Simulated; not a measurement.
# LaNb2N3: one candidate of a structure search, part 3 of 4

The task: take a trial cell of LaNb2N3 to zero force and stress.

DFT PBE, scalar-relativistic, plane waves, PAW. Earlier steps stand in the parts before.

## Step 4: Coarse relaxation, continued

The end of the coarse run is made exact in the group found at a tolerance of 0.06 Å and reduced to its primitive cell.

Input file input.yaml:

```yaml
crystal:
  lattice:
    - [2.7741245576, -5.2561640253, 0.0]
    - [2.7741245576, 5.2561640253, 0.0]
    - [0.0, 0.0, 3.151328849]
  atoms:
    - { symbol: La, position: [0.0, 0.0, 0.0] }
    - { symbol: Nb, position: [0.5, 0.0, 0.5] }
    - { symbol: Nb, position: [0.0, 0.5, 0.5] }
    - { symbol: "N", position: [0.7617242991, 0.2382757009, 0.0] }
    - { symbol: "N", position: [0.2382757009, 0.7617242991, 0.0] }
    - { symbol: "N", position: [0.5, 0.5, 0.5] }
basis:
  ecutwfc: 420
kpoints:
  mp_grid: { grid: [4, 4, 6] }
hamiltonian:
  xc: pbe
scf:
  occupations: { method: gaussian, width: 0.1 }
  lower_state_search: "off"
output:
  forces: true
  stress: true
  eigenvalues: true
relax:
  adjacent_minimum: "off"
  f_tol: 0.04
  max_steps: 70
  cell: { stress_tol: 0.4 }
```

Launch:

```bash
dft run input.yaml --threads 1 --pin off --max-ram 2560MiB --backend cpu --events-out ev --progress --plain --runs-dir out
```

Log:

```text
Warning: RAYON_NUM_THREADS=1 ignored (pool sized by the plan → 1); use --threads N
Engine: dft, x86_64-unknown-linux-gnu
Pseudopotentials: kind: paw
Pseudopotential: La, paw, valence charge 11, recommended cutoff 420 eV (normal), La.paw
Pseudopotential: Nb, paw, valence charge 13, recommended cutoff 420 eV (normal), Nb.paw
Pseudopotential: N, paw, valence charge 5, recommended cutoff 420 eV (normal), N.paw
Functional definition: PBE
  parameter kappa = 0.804
  parameter beta = 0.06672455060314922
  exchange = pbe_x(kappa = kappa, mu = beta*pi^2/3)
  correlation = pbe_c(beta = beta)
Crystal: 6 atoms, lattice volume = 91.901 Å³
Basis set: ecut = 420 eV, 1811 PW (Γ), exchange–correlation on 80×80×48 points (8 copies of the dense FFT grid, shifted against one another)
Bands: 32, of which v1, the nominal top of the filled ones, is band 26 counted from 1 (25 counted from 0)
Symmetry: 8 space group operations
Space group: Cmmm (ITA 65), of the structure as read, at distance tolerance 4.5e-5 Å
k-points: 28 of 96
Non-local potential: La, projectors of the file, l = 0: 3, l = 1: 2, l = 2: 2, l = 3: 3
Non-local potential: Nb, projectors of the file, l = 0: 3, l = 1: 2, l = 2: 2, l = 3: 1
Non-local potential: N, projectors of the file, l = 0: 2, l = 1: 2, l = 2: 1
PAW form: soft (Blöchl's): semilocal exchange-correlation on the pseudo side does not see the compensation charge
PAW one-centre angular grid: La, 590 points (default); XC on 64 Gauss nodes
PAW one-centre angular grid: Nb, 590 points (default); XC on 64 Gauss nodes
PAW one-centre angular grid: N, 110 points (default); XC on 64 Gauss nodes
Initial density: superposition of atomic densities (neutral atoms: chi_scale 0, normalization atom), corrected by the library's trained network
Initial wavefunctions: pseudopotential atomic-orbital guess
Functional: x = pbe(κ = 0.804, μ = 0.2195149727645171), c = pbe(β = 0.06672455060314922)
SCF iter   1: F=—  HF=-16507.366488 eV  |F-HF|=—  |Δ(HF+E_count)|=         —  Δρ=1.40e-2  dr2=3.46e-1  ethr=1.77e-3  ⟨swp⟩=4.8  Hψ=3535  notcnv=0
preconditioner: auto → Kerker (q_TF=auto, 2.481 Å⁻¹)  [metal: Δε(μ)=0.033 eV  Ē_g=8.774 eV  σ=0.100 eV  W_gap=0.18  n_scr=28 (ndim 8)  ℏωp=22.6 eV  f_vac=0.000  D(μ)=3.28/eV (n_scr^D=28)]
SCF iter   2: F=—  HF=-16507.334203 eV  |F-HF|=—  |Δ(HF+E_count)|=   3.23e-2  Δρ=7.42e-3  dr2=1.01e-1  ethr=6.65e-4  ⟨swp⟩=1.7  Hψ=1146  notcnv=0  defer=7
SCF iter   3: F=—  HF=-16507.320320 eV  |F-HF|=—  |Δ(HF+E_count)|=   1.39e-2  Δρ=1.35e-3  dr2=1.59e-3  ethr=1.95e-4  ⟨swp⟩=2.1  Hψ=1123  notcnv=0  defer=7
SCF iter   4: F=—  HF=-16507.320361 eV  |F-HF|=—  |Δ(HF+E_count)|=   4.18e-5  Δρ=4.34e-4  dr2=3.06e-4  ethr=3.05e-6  ⟨swp⟩=2.2  Hψ=1559  notcnv=0  defer=7
SCF iter   5: F=—  HF=-16507.320342 eV  |F-HF|=—  |Δ(HF+E_count)|=   1.98e-5  Δρ=1.54e-4  dr2=3.52e-5  ethr=5.89e-7  ⟨swp⟩=2.0  Hψ=1278  notcnv=0  defer=7
SCF iter   6: F=—  HF=-16507.320350 eV  |F-HF|=—  |Δ(HF+E_count)|=   8.53e-6  Δρ=4.25e-5  dr2=1.99e-6  ethr=6.77e-8  ⟨swp⟩=2.0  Hψ=1459  notcnv=0  defer=20
SCF iter   7: F=—  HF=-16507.320351 eV  |F-HF|=—  |Δ(HF+E_count)|=   3.87e-7  Δρ=9.92e-6  dr2=1.65e-7  ethr=3.82e-9  ⟨swp⟩=2.0  Hψ=1388  notcnv=0  defer=20
SCF iter   8: F=-16507.320351 eV  HF=-16507.320351 eV  |F-HF|=1.50e-9  |Δ(HF+E_count)|=   2.54e-8  Δρ=3.55e-6  dr2=1.26e-8  ethr=1.92e-10  ⟨swp⟩=10.5  Hψ=3882  notcnv=0
SCF 1 converged in 8 iterations: F = -16507.320351 eV  dr2 = 1.26e-8
relax step   1: F+E_penalty+E_count = -16507.32035058 eV  Δ(F+E_penalty+E_count) = +0.000e0 eV  max|allowed force component| = 4.015e-2 eV/Å  Δτ_max = 0.0000 Å  P = +0.385 GPa  Ω = 91.901 Å³  (8 SCF iters, dr2 threshold 1.00e-7 eV, accepted)
Crystal: 6 atoms, lattice volume = 91.776 Å³
Basis set: ecut = 420 eV, 1803 PW (Γ), exchange–correlation on 80×80×48 points (8 copies of the dense FFT grid, shifted against one another)
Initial density: handed on by an earlier stage of this run
Initial wavefunctions: those handed on with the density
iter 1 solved again at ethr=1.14e-6 eV; its pass at ethr=3.10e-3 eV (dr2=5.91e-4 eV) is discarded
SCF iter   1: F=—  HF=-16507.322270 eV  |F-HF|=—  |Δ(HF+E_count)|=         —  Δρ=8.67e-4  dr2=5.59e-4  ethr=1.14e-6  ⟨swp⟩=3.1  Hψ=5429  notcnv=0
preconditioner: auto → Kerker (q_TF=auto, 2.482 Å⁻¹)  [metal: Δε(μ)=0.047 eV  Ē_g=8.765 eV  σ=0.100 eV  W_gap=0.26  n_scr=28 (ndim 8)  ℏωp=22.6 eV  f_vac=0.000  D(μ)=3.37/eV (n_scr^D=32)]
SCF iter   2: F=—  HF=-16507.322212 eV  |F-HF|=—  |Δ(HF+E_count)|=   5.83e-5  Δρ=4.74e-4  dr2=1.64e-4  ethr=1.07e-6  ⟨swp⟩=1.1  Hψ=900  notcnv=0
SCF iter   3: F=—  HF=-16507.322191 eV  |F-HF|=—  |Δ(HF+E_count)|=   2.07e-5  Δρ=9.43e-5  dr2=1.07e-5  ethr=3.16e-7  ⟨swp⟩=2.2  Hψ=1230  notcnv=0
SCF iter   4: F=—  HF=-16507.322191 eV  |F-HF|=—  |Δ(HF+E_count)|=   3.59e-7  Δρ=3.13e-5  dr2=1.35e-6  ethr=2.05e-8  ⟨swp⟩=2.2  Hψ=1325  notcnv=0
iter 5 did not close the SCF: its close was put off for the readings that it lacked (scf_convergence_deferred on its scf_iter line)
SCF iter   5: F=-16507.322191 eV  HF=-16507.322191 eV  |F-HF|=1.20e-8  |Δ(HF+E_count)|=   1.60e-8  Δρ=1.07e-5  dr2=1.41e-7  ethr=2.60e-9  ⟨swp⟩=2.1  Hψ=1352  notcnv=0
SCF iter   6: F=-16507.322191 eV  HF=-16507.322191 eV  |F-HF|=2.54e-9  |Δ(HF+E_count)|=   1.75e-8  Δρ=3.03e-6  dr2=1.43e-8  ethr=2.71e-10  ⟨swp⟩=3.1  Hψ=3434  notcnv=0
the search or the solves at the SCF's close seem to have found levels that the self-consistency loop had missed (the run counts 1). By its estimate they hold under 1e-12 electrons; where the run keeps them, the occupations were computed again with them
SCF 2 converged in 6 iterations: F = -16507.322191 eV  dr2 = 1.43e-8
relax step   2: F+E_penalty+E_count = -16507.32219078 eV  Δ(F+E_penalty+E_count) = -1.840e-3 eV  max|allowed force component| = 2.209e-2 eV/Å  Δτ_max = 0.0100 Å  P = +0.062 GPa  Ω = 91.776 Å³  energy of the carried Pulay correction = +2.309e-4 eV  (6 SCF iters, dr2 threshold 6.00e-7 eV, accepted)
Initial wavefunctions: pseudopotential atomic-orbital guess (no wavefunctions were taken with the density)
iter 1 solved again at ethr=4.02e-8 eV; its pass at ethr=3.10e-3 eV (dr2=2.09e-5 eV) is discarded
SCF iter   1: F=—  HF=-16507.321913 eV  |F-HF|=—  |Δ(HF+E_count)|=         —  Δρ=2.05e-5  dr2=5.16e-8  ethr=4.02e-8  ⟨swp⟩=4.4  Hψ=6866  notcnv=0
preconditioner: auto → Kerker (q_TF=auto, 2.482 Å⁻¹)  [metal: Δε(μ)=0.045 eV  Ē_g=8.766 eV  σ=0.100 eV  W_gap=0.25  n_scr=28 (ndim 8)  ℏωp=22.6 eV  f_vac=0.000  D(μ)=3.39/eV (n_scr^D=32)]
SCF iter   2: F=—  HF=-16507.321922 eV  |F-HF|=—  |Δ(HF+E_count)|=   9.30e-6  Δρ=1.09e-5  dr2=1.54e-8  ethr=9.93e-11  ⟨swp⟩=2.1  Hψ=1624  notcnv=0
iter 3 did not close the SCF: its close was put off for the readings that it lacked (scf_convergence_deferred on its scf_iter line)
SCF iter   3: F=-16507.321922 eV  HF=-16507.321922 eV  |F-HF|=3.17e-10  |Δ(HF+E_count)|=   7.34e-8  Δρ=1.14e-6  dr2=1.30e-9  ethr=2.96e-11  ⟨swp⟩=2.0  Hψ=1349  notcnv=0
iter 4 did not close the SCF: its close was put off for the readings that it lacked (scf_convergence_deferred on its scf_iter line)
SCF iter   4: F=-16507.321922 eV  HF=-16507.321922 eV  |F-HF|=1.46e-11  |Δ(HF+E_count)|=  5.20e-10  Δρ=4.72e-7  dr2=3.02e-10  ethr=2.51e-12  ⟨swp⟩=2.1  Hψ=1300  notcnv=0
iter 5 did not close the SCF: its close was put off for the readings that it lacked (scf_convergence_deferred on its scf_iter line)
SCF iter   5: F=-16507.321922 eV  HF=-16507.321922 eV  |F-HF|=3.64e-12  |Δ(HF+E_count)|=  6.55e-11  Δρ=1.81e-7  dr2=4.03e-11  ethr=1.00e-12  ⟨swp⟩=2.1  Hψ=1197  notcnv=0
SCF iter   6: F=-16507.321922 eV  HF=-16507.321922 eV  |F-HF|=3.64e-12  |Δ(HF+E_count)|=  1.09e-11  Δρ=4.77e-8  dr2=1.65e-12  ethr=1.00e-12  ⟨swp⟩=3.6  Hψ=2924  notcnv=0
SCF 3 converged in 6 iterations: F = -16507.321922 eV  dr2 = 1.65e-12
relax step   3: F+E_penalty+E_count = -16507.32192210 eV  Δ(F+E_penalty+E_count) = +2.687e-4 eV  max|allowed force component| = 2.209e-2 eV/Å  Δτ_max = 0.0000 Å  P = +0.059 GPa  Ω = 91.776 Å³  stress off target by 2.27e-1 GPa  SCF on the basis re-selected at this cell (its energy is not comparable with the rows above)  (6 SCF iters)
basis re-selected at this cell: Δ(F+E_penalty+E_count) = +2.687e-4 eV, ΔP = -0.003 GPa vs the last step (what re-selecting the basis moved, of the pressure what is left beyond the Pulay correction that the steps carried, after the strain that the cell walked since its last selection, with what the two solves' SCF thresholds leave and, on support functions, any second-order correction that the steps lacked; it is no measure of the basis error at this ecutwfc). This SCF's stress stands 2.27e-1 GPa from its target on what of the cell is left free (relax.cell.stress_tol is 4.00e-1 GPa) and its largest allowed force component is 2.21e-2 eV/Å (relax.f_tol is 4.00e-2 eV/Å): within both
SCF converged after 6 iterations
Free energy (F): -16507.321922 eV
Harris-Foulkes:  -16507.321922 eV  (|F-HF|=3.64e-12)
Internal energy: -16507.304953 eV  (E = F + TS)
E sigma→0 (E₀):  -16507.313438 eV
Entropy (-TS):   -0.016969 eV (-2.828 meV/atom)
Fermi energy:    13.513419 eV
--- Per-component energies (eV) ---
  E_band       = -217.365819
  E_kinetic    = 1367.427780
  E_local      = -2973.097205  (includes V_loc(G=0)·N_el)
  E_nonlocal   = 470.741683
  E_hartree    = 1025.703511
  E_xc         = -669.521770
  E_vxc        = -801.112810  (∫ρ·V_xc dr)
  E_paw        = -11942.696485  (= ΣΔE_a)
  E_vpaw       = -332.732575  (= ΣTr[D̂ρ^β])
  E_aug_tail   = 0.000291  (compensation charges beyond the density's cutoff)
  E_ewald      = -3785.862757
  E_smearing   = -0.016969  (= −TS)
  E_closure    = -0.000000  (closes the sum)
  Σ components = -16507.321922   (vs F -16507.321922, Δ=0.00e0)
--- Forces (eV/Å), atoms counted from 1 ---
  atom   1  La    -0.00000000     0.00000000     0.00000000
  atom   2  Nb    -0.00000000     0.00000000    -0.00000000
  atom   3  Nb     0.00000000     0.00000000    -0.00000000
  atom   4  N      0.00000000     0.02208543     0.00000000
  atom   5  N     -0.00000000    -0.02208543    -0.00000000
  atom   6  N     -0.00000000     0.00000000    -0.00000000
  max |Σ_I F_I| component: 9.80e-29 eV/Å
--- Stress (GPa, compression-positive) ---
       -0.138660       0.000000       0.000000
        0.000000       0.226702       0.000000
        0.000000       0.000000       0.087844
  P = ⅓ Tr σ = 0.0586 GPa (0.586 kbar)
--- Band table (eV; the first three rows and the last of 28) ---
  k-point 0: bands = ["-42.1763", "-42.0182", "-19.0692", "-18.8033", "-18.1930", "-18.1702", "-18.0394", "-17.9594", "-17.7116", "-3.2915", "-2.4846", "-2.4734", "-1.2582", "0.5343", "1.1668", "5.9749", "6.5451", "8.0500", "10.0071", "10.0818", "10.8885", "11.7405", "12.1500", "12.1803", "12.5770", "12.6393", "13.8066", "13.9364", "14.0239", "14.7830", "15.5556", "15.6291"]
  k-point 1: bands = ["-42.1662", "-42.0087", "-19.0343", "-18.7267", "-18.3002", "-18.1795", "-18.0806", "-18.0293", "-17.6952", "-3.3214", "-2.3802", "-2.1218", "-1.9947", "0.0323", "1.2984", "6.6866", "7.5000", "8.3871", "8.8225", "9.6934", "10.4872", "11.8939", "11.9338", "12.2757", "12.7100", "12.8206", "13.4902", "14.1250", "14.1368", "14.3843", "15.5438", "15.6424"]
  k-point 2: bands = ["-42.1458", "-41.9898", "-18.9634", "-18.7185", "-18.3925", "-18.3158", "-18.1524", "-18.0090", "-17.6621", "-3.4524", "-3.4219", "-2.1852", "-1.0612", "-0.6105", "1.5486", "7.0896", "8.3856", "9.0610", "9.1037", "9.1890", "9.2477", "11.3929", "11.9067", "11.9919", "13.0649", "13.1417", "13.4230", "13.4494", "14.1158", "14.3119", "15.7126", "15.8084"]
  k-point 27: bands = ["-42.1356", "-41.9802", "-18.9278", "-18.7497", "-18.4305", "-18.4011", "-18.1415", "-17.9980", "-17.6455", "-3.9564", "-3.0293", "-2.1192", "-2.0660", "0.4582", "1.7515", "6.0342", "7.6184", "8.4361", "9.6970", "10.3310", "10.3857", "10.4046", "10.8274", "11.2135", "11.7998", "12.0770", "14.6621", "15.0142", "15.7919", "15.8622", "16.0530", "16.0778"]
--- Relaxed structure (2 steps of the walk, 2 accepted, 1 SCFs on fresh bases) ---
  F+E_penalty+E_count = -16507.32192210 eV   max|allowed force component| = 2.209e-2 eV/Å   (the final SCF, on the basis selected at the relaxed cell)
  cell:  # Å, volume = 91.7758 Å³
    - [2.7758864102684457, -5.230873806578033, 0.0]
    - [2.7758864102684457, 5.230873806578033, 0.0]
    - [0.0, 0.0, 3.1602552151689403]
  atoms:
    - { symbol: La, position: [-1.1570797107330985e-35, -1.1570797107330985e-35, 0.0] }
    - { symbol: Nb, position: [0.49999999999999994, 0.0, 0.5] }
    - { symbol: Nb, position: [0.0, 0.49999999999999994, 0.5] }
    - { symbol: N, position: [0.7607697725491605, 0.23923022745083938, 0.0] }
    - { symbol: N, position: [0.23923022745083938, 0.7607697725491605, 0.0] }
    - { symbol: N, position: [0.49999999999999994, 0.49999999999999994, 0.5] }
```

It took 8.8 s on 1 thread of Intel Xeon 6975P-C (Granite Rapids), shared host; peak memory 0.45 GiB.

Relaxation path:

```csv
step,E - E(step 1) (eV/cell),largest force component (eV/Å),pressure (GPa),volume (Å³)
1,0.0000,0.0401,0.38,91.90
2,-0.0018,0.0221,0.06,91.78
3,-0.0016,0.0221,0.06,91.78
```

Step 1 is the start. Step 3 repeats the geometry before it on a plane-wave basis chosen anew for that cell, so its energy need not be comparable with the rows above.

Lengths and angles in the start's conventional setting:

|  | before | after | change |
| --- | --- | --- | --- |
| a (Å) | 5.548 | 5.552 | +0.1 % |
| b (Å) | 10.512 | 10.462 | -0.5 % |
| c (Å) | 3.151 | 3.160 | +0.3 % |
| volume (Å³/atom) | 15.32 | 15.30 | -0.1 % |
| shortest distance (Å) | 2.103 | 2.106 | +0.2 % |
| space group (0.01 Å) | Cmmm | Cmmm | same |

Forces and stress were held to the start's 8 operations: a distortion of lower symmetry was not tested.

(Part 3 of 4 ends here.)
